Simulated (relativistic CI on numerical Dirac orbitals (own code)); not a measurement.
# At XV (At¹⁴⁺): levels and lines

The task is the spectrum of At¹⁴⁺: levels, purity of their labels, lifetimes and lines; runs with one setting changed show what the result hangs on.

The numbers are computed with relativistic CI on numerical Dirac orbitals (own code) version 4 (Dirac-Coulomb-Breit CI, KLI orbitals optimised for each configuration, model QED (radiative potential, 1s self-energy scaled to tabulated hydrogen-like ionisation energies)), except any that are marked as measured or tabulated.

## (1) Starting point

```
ion                       : At¹⁴⁺ (At XV)
nuclear charge            : 85
electrons                 : 71
isotope                   : A = 210
first configuration typed : [Xe] 4f14 5d3
```

The outer shells:

first configuration typed
```
[Xe] core
4f [↑↓][↑↓][↑↓][↑↓][↑↓][↑↓][↑↓]
5d [↑ ][↑ ][↑ ][  ][  ]
```

## (2) CI with the chosen configurations

Settings, as recorded:

```ini
atom At  Z=85  charge=14  electrons=71
nucleus A=210  rms_radius_fm=5.5391
hamiltonian dirac-coulomb  breit=on  qed=on  c_scale=1
orbitals kli  potential=per-configuration
slater_scale 1
correlation none
mixing on
configurations
  [Xe] 4f14 5d3
  [Xe] 4f14 5d2 5f
  [Kr] 4d10 4f14 5s2 5p5 5d4
  [Xe] 4f14 5d2 6s
  [Xe] 4f14 5d2 6p
  [Xe] 4f14 5d2 5g
  [Kr] 4d10 4f14 5s 5p6 5d4
  [Xe] 4f14 5d 5f 6s
  [Xe] 4f14 5d 6s 6p
  [Xe] 4f14 5d2 6d
  [Xe] 4f14 5d 5f2
  [Xe] 4f14 5f3
  [Xe] 4f14 5f2 6s
  [Xe] 4f14 5f2 6p
  [Xe] 4f14 5f2 5g
  [Xe] 4f14 5d 6s2
  [Xe] 4f14 5f 6s2
  [Xe] 4f14 6s2 6p
  [Xe] 4f14 5g 6s2
  [Xe] 4f14 5d 5f 6p
  [Xe] 4f14 5f 6s 6p
  [Xe] 4f14 5f 6p2
  [Xe] 4f14 5f 5g 6p
  [Xe] 4f14 5d 6p2
  [Xe] 4f14 6s 6p2
  [Xe] 4f14 6p3
  [Xe] 4f14 5g 6p2
  [Xe] 4f14 5d 5g2
  [Xe] 4f14 5f 5g2
  [Xe] 4f14 5g2 6s
  [Xe] 4f14 5g2 6p
  [Xe] 4f14 5g3
end
```

Run with:

```console
python run_levels.py task.json out
```

One command runs all members of the session, one after another, from task.json.

Main fields of the result record, rounded:

```text
{
  "status": "converged",
  "levels [i, E_cm, J2, conf, term, w_term, jj, w_jj, g, tau_s]": [
    [0, 0, 3, "5s2 5p6 5d3", "4F", 0.6046, "5d3/2^3", 0.9174, 0.6204, "-"],
    [1, 30807.593, 5, "5s2 5p6 5d3", "4F", 0.8837, "5d3/2^2 5d5/2", 0.9622, 1.048, 0.001164],
    [2, 41241.508, 3, "5s2 5p6 5d3", "4P", 0.4177, "5d3/2^2 5d5/2", 0.9368, 1.265, 0.001274],
    [3, 44374.373, 7, "5s2 5p6 5d3", "4F", 0.5486, "5d3/2^2 5d5/2", 0.8446, 1.103, 0.01824],
    [4, 47713.291, 1, "5s2 5p6 5d3", "4P", 0.6347, "5d3/2^2 5d5/2", 0.9853, 1.941, 0.003493],
    [5, 48200.03, 9, "5s2 5p6 5d3", "2G", 0.4319, "5d3/2^2 5d5/2", 0.9375, 1.093, 1.727],
    [6, 72840.174, 5, "5s2 5p6 5d3", "4P", 0.6932, "5d3/2^2 5d5/2", 0.666, 1.443, 0.002602],
    [7, 77218.617, 7, "5s2 5p6 5d3", "2G", 0.5226, "5d3/2 5d5/2^2", 0.896, 1.051, 0.0004962],
    [8, 82484.362, 9, "5s2 5p6 5d3", "4F", 0.5282, "5d3/2 5d5/2^2", 0.8729, 1.134, 0.0008714],
    [9, 88029.442, 3, "5s2 5p6 5d3", "4P", 0.4119, "5d3/2 5d5/2^2", 0.9778, 1.153, 0.0003433],
    [10, 91766.972, 1, "5s2 5p6 5d3", "2P", 0.6341, "5d3/2 5d5/2^2", 0.985, 1.393, 0.0005874],
    [11, 98440.643, 11, "5s2 5p6 5d3", "2H", 0.998, "5d3/2 5d5/2^2", 0.998, 1.09, 0.001835],
    [12, 99982.133, 5, "5s2 5p6 5d3", "2D", 0.716, "5d3/2 5d5/2^2", 0.6756, 1.155, 0.0008368],
    [13, 105362.97, 5, "5s2 5p6 5d3", "2F", 0.5284, "5d3/2 5d5/2^2", 0.9103, 1.082, 0.001016],
    [14, 110515.96, 7, "5s2 5p6 5d3", "2F", 0.8706, "5d3/2 5d5/2^2", 0.9451, 1.114, 0.001261],
    [15, 126352, 9, "5s2 5p6 5d3", "2G", 0.5604, "5d5/2^3", 0.9276, 1.124, 0.000365],
    [16, 126997.66, 3, "5s2 5p6 5d3", "2P", 0.4684, "5d3/2 5d5/2^2", 0.5068, 1.119, 0.0004056],
    [17, 151680.18, 3, "5s2 5p6 5d3", "2D", 0.8355, "5d5/2^3", 0.5136, 0.9027, 0.0003465],
    [18, 162643.23, 5, "5s2 5p6 5d3", "2D", 0.6823, "5d5/2^3", 0.8622, 1.155, 0.0002114],
    [19, 534316.08, 3, "5s2 5p6 5d2 6s", "4F", 0.8286, "5d3/2^2 6s", 0.96, 0.4737, 4.151e-07],
    [20, 539376.57, 5, "5s2 5p6 5d2 6s", "4F", 0.4975, "5d3/2^2 6s", 0.9522, 1.022, 3.203e-07],
    [21, 565955.32, 1, "5s2 5p6 5d2 6s", "4P", 0.6781, "5d3/2^2 6s", 0.9124, 2.276, 3.221e-07],
    [22, 574234.33, 7, "5s2 5p6 5d2 6s", "4F", 0.8765, "5d3/2 5d5/2 6s", 0.9819, 1.224, 3.625e-07],
    [23, 579005.41, 5, "5s2 5p6 5d2 6s", "4F", 0.4747, "5d3/2 5d5/2 6s", 0.959, 0.9877, 3.016e-07],
    [24, 590500.66, 3, "5s2 5p6 5d2 6s", "4P", 0.7818, "5d3/2 5d5/2 6s", 0.9827, 1.516, 3.465e-07],
    "... 175 more rows left out ..."
  ],
  "lines, the strongest and those to the lowest levels [upper, lower, type, S_au, A_per_s, branching]": [
    [1, 0, "M1", 6.538, 859.4, 1],
    [2, 0, "M1", 1.635, 773.4, 0.9851],
    [3, 1, "M1", 6.449, 54.29, 0.9902],
    [4, 0, "M1", 0.1878, 275.1, 0.961],
    [6, 0, "M1", 0.05406, 93.93, 0.2444],
    [6, 2, "M1", 1.575, 223.4, 0.5814],
    [7, 1, "M1", 4.875, 1643, 0.8154],
    [9, 0, "M1", 0.02097, 96.45, 0.03311],
    [9, 1, "M1", 0.6951, 878.2, 0.3015],
    [9, 2, "M1", 2.374, 1640, 0.5629],
    [12, 0, "M1", 0.01432, 64.33, 0.05383],
    [12, 1, "M1", 0.09155, 136.2, 0.114],
    [12, 2, "M1", 0.7472, 680.9, 0.5698],
    [14, 1, "M1", 0.04899, 83.65, 0.1055],
    [16, 1, "M1", 0.07846, 470.9, 0.191],
    [16, 2, "M1", 0.0514, 218.6, 0.08867],
    [17, 1, "M1", 0.007896, 94.03, 0.03258],
    [17, 2, "M1", 0.01237, 112.4, 0.03895],
    [144, 1, "E1", 0.4209, 8.748e+10, 0.454],
    [148, 5, "E1", 0.6907, 6.734e+10, 0.6739],
    [159, 1, "E1", 0.5081, 7.373e+10, 0.4788],
    [167, 3, "E1", 1.178, 1.637e+11, 0.7987],
    [168, 5, "E1", 0.4742, 4.898e+10, 0.5662],
    [186, 2, "E1", 0.4899, 2.25e+11, 0.8106],
    [191, 1, "E1", 0.3999, 9.839e+10, 0.3138],
    [191, 4, "E1", 0.5517, 1.272e+11, 0.4055],
    [193, 0, "E1", 0.3137, 5.821e+10, 0.1457],
    [193, 1, "E1", 0.4971, 8.223e+10, 0.2058],
    [193, 2, "E1", 0.7322, 1.164e+11, 0.2913],
    [193, 3, "E1", 0.7541, 1.184e+11, 0.2964],
    [194, 3, "E1", 1.43, 1.349e+11, 0.3605],
    [194, 5, "E1", 2.061, 1.915e+11, 0.5119],
    [196, 1, "E1", 0.786, 9.794e+10, 0.3683],
    [196, 3, "E1", 0.3601, 4.26e+10, 0.1602],
    [196, 5, "E1", 0.442, 5.152e+10, 0.1937],
    [196, 8, "E1", 0.4042, 4.111e+10, 0.1546]
  ],
  "n_levels_all": 1964,
  "total_energy [Ha]": -22801.519799,
  "configurations [conf, odd, states, E_av_cm, breit_Ha, qed_Ha, corr_Ha]": [
    ["5s2 5p6 5d3", 0, 120, 90725.4, 28.13, 19.51, "-"],
    ["5s2 5p6 5d2 5f", 1, 630, 821459, 28.13, 19.51, "-"],
    ["5s2 5p5 5d4", 1, 1260, 842097, 28.12, 19.51, "-"],
    ["5s2 5p6 5d2 6s", 0, 90, 602722, 28.13, 19.52, "-"],
    ["5s2 5p6 5d2 6p", 1, 270, 822235, 28.14, 19.52, "-"],
    ["5s2 5p6 5d2 5g", 0, 810, 1.33988e+06, 28.13, 19.51, "-"],
    ["5s 5p6 5d4", 0, 420, 1.47211e+06, 28.12, 19.5, "-"],
    ["5s2 5p6 5d 5f 6s", 1, 280, 1.34645e+06, 28.13, 19.52, "-"],
    ["5s2 5p6 5d 6s 6p", 1, 120, 1.34627e+06, 28.14, 19.52, "-"],
    ["5s2 5p6 5d2 6d", 0, 450, 1.10931e+06, 28.13, 19.51, "-"],
    ["5s2 5p6 5d 5f2", 0, 910, 1.5639e+06, 28.12, 19.51, "-"],
    ["5s2 5p6 5f3", 1, 364, 2.31806e+06, 28.12, 19.51, "-"],
    ["5s2 5p6 5f2 6s", 0, 182, 2.10187e+06, 28.12, 19.52, "-"],
    ["5s2 5p6 5f2 6p", 1, 546, 2.32416e+06, 28.12, 19.52, "-"],
    "... 18 more rows left out ..."
  ],
  "radial 5s2 5p6 5d3 [Ha, bohr]": {"<r^-3>(5d)": 46.081, "<r^1>(5d)": 0.96504, "<r^2>(5d)": 1.0454, "<r^4>(5d)": 1.5567, "F2(5d,5d)": 0.49975, "F4(5d,5d)": 0.34344, "zeta(5d)": 0.077443},
  "radial 5s2 5p6 5d2 5f [Ha, bohr]": {"<r^-3>(5d)": 46.427, "<r^1>(5d)": 0.96327, "<r^2>(5d)": 1.0422, "<r^4>(5d)": 1.5503, "F2(5d,5d)": 0.50019, "F4(5d,5d)": 0.34366, "zeta(5d)": 0.078443, "<r^-3>(5f)": 7.2756, "<r^1>(5f)": 1.1873, "<r^2>(5f)": 1.5962, "<r^4>(5f)": 3.7531, "<r^6>(5f)": 11.978, "F2(5d,5f)": 0.42147, "F4(5d,5f)": 0.28109, "G1(5d,5f)": 0.50984, "G3(5d,5f)": 0.32223, "G5(5d,5f)": 0.23312, "zeta(5f)": 0.0078413},
  "ionisation_energy [eV]": 286.363
}
```

Run time: 5.5 s. Hardware: 1 thread of Arm Neoverse N1, shared host.

The same levels in spectroscopic notation (° marks odd parity):

```tsv
level	energy (cm⁻¹)	LS purity (%)	jj purity (%)	radiative lifetime (s)
5d3 [5d3/2^3] J=3/2	0.0	60	92	-
5d3 4F5/2	30808	88	96	0.0012
5d3 [5d3/2^2 5d5/2] J=3/2	41242	42	94	0.0013
5d3 [5d3/2^2 5d5/2] J=7/2	44374	55	84	0.018
5d3 [5d3/2^2 5d5/2] J=1/2	47713	63	99	0.0035
5d3 [5d3/2^2 5d5/2] J=9/2	48200	43	94	1.7
5d3 4P5/2	72840	69	67	0.0026
5d3 [5d3/2 5d5/2^2] J=7/2	77219	52	90	0.0005
5d3 [5d3/2 5d5/2^2] J=9/2	82484	53	87	0.00087
5d3 [5d3/2 5d5/2^2] J=3/2	88029	41	98	0.00034
5d3 [5d3/2 5d5/2^2] J=1/2	91767	63	99	0.00059
5d3 2H11/2	98441	100	100	0.0018
5d3 2D5/2	99982	72	68	0.00084
5d3 [5d3/2 5d5/2^2] J=5/2 (ii)	105363	53	91	0.001
```

Where the configurations lie:

```tsv
configuration	levels among the lowest 60	parity	lowest (cm⁻¹)	highest (cm⁻¹)
5d3	19	even	0.0	162643
5d2 6s	16	even	534316	673614
5p5 5d4	25	odd	595813	680453
```

Strongest E1 lines among the lowest 200 of 1964 levels, by gA:

```tsv
upper	lower	wavelength (nm)	A (1/s)
5d2 5f 4F°9/2 + 2G° (ii)	5d3 [5d3/2^2 5d5/2] J=9/2	12.97	1.91e+11
5d2 5f 4F°9/2 + 2G° (ii)	5d3 [5d3/2^2 5d5/2] J=7/2	12.90	1.35e+11
5d2 6p [5d3/2^2 6p3/2] J=5/2°	5d3 [5d3/2^2 5d5/2] J=7/2	13.44	1.64e+11
5d2 5f 4F°7/2 + 5p5 5d4 2F° (ii)	5d3 4F5/2	12.67	9.79e+10
5d2 5f 4F°5/2 + 5p5 5d4 2F° (ii)	5d3 [5d3/2^2 5d5/2] J=7/2	12.91	1.18e+11
5d2 5f 4F°5/2 + 5p5 5d4 2F° (ii)	5d3 [5d3/2^2 5d5/2] J=3/2	12.86	1.16e+11
5d2 5f 4G°7/2 + 5p5 5d4 2F°	5d3 [5d3/2^2 5d5/2] J=9/2	13.75	6.73e+10
5d2 5f 2D°3/2 + 5p5 5d4 6F° (ii)	5d3 [5d3/2^2 5d5/2] J=1/2	13.00	1.27e+11
5d2 5f 4F°5/2 + 5p5 5d4 2F° (ii)	5d3 4F5/2	12.69	8.22e+10
5p5 5d4 4P°1/2 + 5d2 5f 4P°	5d3 [5d3/2^2 5d5/2] J=3/2	13.02	2.25e+11
```

## (3) Without configuration mixing

The settings differ from step 2 so:

```diff
@@ -6,3 +6,3 @@
 correlation none
-mixing on
+mixing off
 configurations
```

From the record:

```text
{
  "status": "converged",
  "levels [i, E_cm, J2, conf, term, w_term, w_jj]": [
    [0, 0, 3, "5s2 5p6 5d3", "4F", 0.6302, 0.9057],
    [1, 30058.315, 5, "5s2 5p6 5d3", "4F", 0.8936, 0.9593],
    [2, 42090.961, 3, "5s2 5p6 5d3", "4P", 0.4224, 0.9278],
    [3, 43890.366, 7, "5s2 5p6 5d3", "4F", 0.5676, 0.8328],
    [4, 47511.196, 9, "5s2 5p6 5d3", "2G", 0.4269, 0.9407],
    [5, 49062.481, 1, "5s2 5p6 5d3", "4P", 0.6426, 0.9877],
    [6, 74500.499, 5, "5s2 5p6 5d3", "4P", 0.7123, 0.6477],
    [7, 76781.371, 7, "5s2 5p6 5d3", "2G", 0.5428, 0.8892],
    [8, 81437.584, 9, "5s2 5p6 5d3", "4F", 0.5314, 0.8756],
    [9, 89357.019, 3, "5s2 5p6 5d3", "2D", 0.4191, 0.978],
    [10, 93398.065, 1, "5s2 5p6 5d3", "2P", 0.6426, 0.9877],
    [11, 97361.863, 11, "5s2 5p6 5d3", "2H", 1, 1],
    [12, 102291.79, 5, "5s2 5p6 5d3", "2D", 0.7178, 0.653],
    [13, 107232.87, 5, "5s2 5p6 5d3", "2F", 0.5273, 0.9122],
    [14, 112217.74, 7, "5s2 5p6 5d3", "2F", 0.8823, 0.9436],
    [15, 125882.68, 9, "5s2 5p6 5d3", "2G", 0.5679, 0.9287],
    "... 184 more rows left out ..."
  ],
  "n_levels_all": 1964,
  "total_energy [Ha]": -22801.501584,
  "configurations [conf, odd, states, E_av_cm, breit_Ha, qed_Ha, corr_Ha]": [
    ["5s2 5p6 5d3", 0, 120, 86727.6, 28.13, 19.51, "-"],
    ["5s2 5p6 5d2 5f", 1, 630, 817461, 28.13, 19.51, "-"],
    ["5s2 5p5 5d4", 1, 1260, 838099, 28.12, 19.51, "-"],
    ["5s2 5p6 5d2 6s", 0, 90, 598724, 28.13, 19.52, "-"],
    ["5s2 5p6 5d2 6p", 1, 270, 818237, 28.14, 19.52, "-"],
    ["5s2 5p6 5d2 5g", 0, 810, 1.33588e+06, 28.13, 19.51, "-"],
    ["5s 5p6 5d4", 0, 420, 1.46811e+06, 28.12, 19.5, "-"],
    ["5s2 5p6 5d 5f 6s", 1, 280, 1.34245e+06, 28.13, 19.52, "-"],
    ["5s2 5p6 5d 6s 6p", 1, 120, 1.34227e+06, 28.14, 19.52, "-"],
    ["5s2 5p6 5d2 6d", 0, 450, 1.10531e+06, 28.13, 19.51, "-"],
    ["5s2 5p6 5d 5f2", 0, 910, 1.5599e+06, 28.12, 19.51, "-"],
    ["5s2 5p6 5f3", 1, 364, 2.31407e+06, 28.12, 19.51, "-"],
    ["5s2 5p6 5f2 6s", 0, 182, 2.09787e+06, 28.12, 19.52, "-"],
    ["5s2 5p6 5f2 6p", 1, 546, 2.32016e+06, 28.12, 19.52, "-"],
    "... 18 more rows left out ..."
  ]
}
```

It took 5.4 s on 1 thread of Arm Neoverse N1, shared host.

Shifts of the excitation energies against the main run, counted from its lowest level (cm⁻¹): (levels that can't be paired are left out)

```tsv
level	main run	shift
5d3 4F5/2	30808	-749.3
5d3 [5d3/2^2 5d5/2] J=3/2	41242	+849.5
5d3 [5d3/2^2 5d5/2] J=7/2	44374	-484.0
5d3 [5d3/2^2 5d5/2] J=1/2	47713	+1349.2
5d3 [5d3/2^2 5d5/2] J=9/2	48200	-688.8
5d3 4P5/2	72840	+1660.3
5d3 [5d3/2 5d5/2^2] J=7/2	77219	-437.2
5d3 [5d3/2 5d5/2^2] J=9/2	82484	-1046.8
5d3 [5d3/2 5d5/2^2] J=1/2	91767	+1631.1
5d3 2H11/2	98441	-1078.8
5d3 2D5/2	99982	+2309.7
```

## (4) The first 3 configurations alone

Settings, as recorded:

```ini
atom At  Z=85  charge=14  electrons=71
nucleus A=210  rms_radius_fm=5.5391
hamiltonian dirac-coulomb  breit=on  qed=on  c_scale=1
orbitals kli  potential=per-configuration
slater_scale 1
correlation none
mixing on
configurations
  [Xe] 4f14 5d3
  [Xe] 4f14 5d2 5f
  [Kr] 4d10 4f14 5s2 5p5 5d4
end
```

From the record:

```text
{
  "status": "converged",
  "levels [i, E_cm, J2, conf, term, w_term, w_jj]": [
    [0, 0, 3, "5p6 5d3", "4F", 0.6302, 0.9057],
    [1, 30058.315, 5, "5p6 5d3", "4F", 0.8936, 0.9593],
    [2, 42090.961, 3, "5p6 5d3", "4P", 0.4224, 0.9278],
    [3, 43890.366, 7, "5p6 5d3", "4F", 0.5676, 0.8328],
    [4, 47511.196, 9, "5p6 5d3", "2G", 0.4269, 0.9407],
    [5, 49062.481, 1, "5p6 5d3", "4P", 0.6426, 0.9877],
    [6, 74500.499, 5, "5p6 5d3", "4P", 0.7123, 0.6477],
    [7, 76781.371, 7, "5p6 5d3", "2G", 0.5428, 0.8892],
    [8, 81437.584, 9, "5p6 5d3", "4F", 0.5314, 0.8756],
    [9, 89357.019, 3, "5p6 5d3", "2D", 0.4191, 0.978],
    [10, 93398.065, 1, "5p6 5d3", "2P", 0.6426, 0.9877],
    [11, 97361.863, 11, "5p6 5d3", "2H", 1, 1],
    [12, 102291.79, 5, "5p6 5d3", "2D", 0.7178, 0.653],
    [13, 107232.87, 5, "5p6 5d3", "2F", 0.5273, 0.9122],
    [14, 112217.74, 7, "5p6 5d3", "2F", 0.8823, 0.9436],
    [15, 125882.68, 9, "5p6 5d3", "2G", 0.5679, 0.9287],
    "... 184 more rows left out ..."
  ],
  "n_levels_all": 280,
  "total_energy [Ha]": -22801.501584,
  "configurations [conf, odd, states, E_av_cm, breit_Ha, qed_Ha, corr_Ha]": [
    ["5p6 5d3", 0, 120, 86727.6, 28.13, 19.51, "-"],
    ["5p6 5d2 5f", 1, 630, 817461, 28.13, 19.51, "-"],
    ["5p5 5d4", 1, 1260, 838099, 28.12, 19.51, "-"]
  ]
}
```

Wall time 0.56 s (1 thread of Arm Neoverse N1, shared host).

Shifts of the excitation energies against the main run, counted from its lowest level (cm⁻¹): (levels that can't be paired are left out)

```tsv
level	main run	shift
5d3 4F5/2	30808	-749.3
5d3 [5d3/2^2 5d5/2] J=3/2	41242	+849.5
5d3 [5d3/2^2 5d5/2] J=7/2	44374	-484.0
5d3 [5d3/2^2 5d5/2] J=1/2	47713	+1349.2
5d3 [5d3/2^2 5d5/2] J=9/2	48200	-688.8
5d3 4P5/2	72840	+1660.3
5d3 [5d3/2 5d5/2^2] J=7/2	77219	-437.2
5d3 [5d3/2 5d5/2^2] J=9/2	82484	-1046.8
5d3 [5d3/2 5d5/2^2] J=1/2	91767	+1631.1
5d3 2H11/2	98441	-1078.8
5d3 2D5/2	99982	+2309.7
```

## (5) What each setting moved

| run | time | mean size of shift, levels followed (cm⁻¹) | lowest level | ionisation energy (eV) |
| --- | --- | --- | --- | --- |
| main run | 5.5 s | 0 | 5d3 [5d3/2^3] J=3/2 | 286.36 |
| without configuration mixing | 5.4 s | 1117 | 5d3 [5d3/2^3] J=3/2 | - |
| the first 3 configurations alone | 0.56 s | 1117 | 5d3 [5d3/2^3] J=3/2 | - |

The tabulated theoretical ionisation energy (NIST) is 287 eV.

## (6) Outcome

| quantity | value |
| --- | --- |
| lowest level | 5d3 [5d3/2^3] J=3/2 |
| first excitation | 5d3 4F5/2, 30808 cm⁻¹ |
| lowest level of the other parity | 5p5 5d4 [5p3/2^3 5d3/2^4] J=3/2°, 595813 cm⁻¹ |
| levels in the model | 1964 |
| strongest E1 line to the lowest level among the lowest 200 of 1964 levels | 12.21 nm, from 5d2 5f 4F°5/2 + 5p5 5d4 2F° (ii) |
| ionisation energy | 286.36 eV |
| ionisation energy, tabulated theoretical (NIST) | 287 eV |

In words: 5d3 [5d3/2^3] J=3/2 comes out lowest; its LS label holds 60 % and its jj label 92 %; over the low levels the means are 63 and 90 %, so jj coupling describes them better. The ionisation energy agrees with the tabulated theoretical value within its uncertainty of 3 eV. Lifetimes count radiative decay inside the model alone.
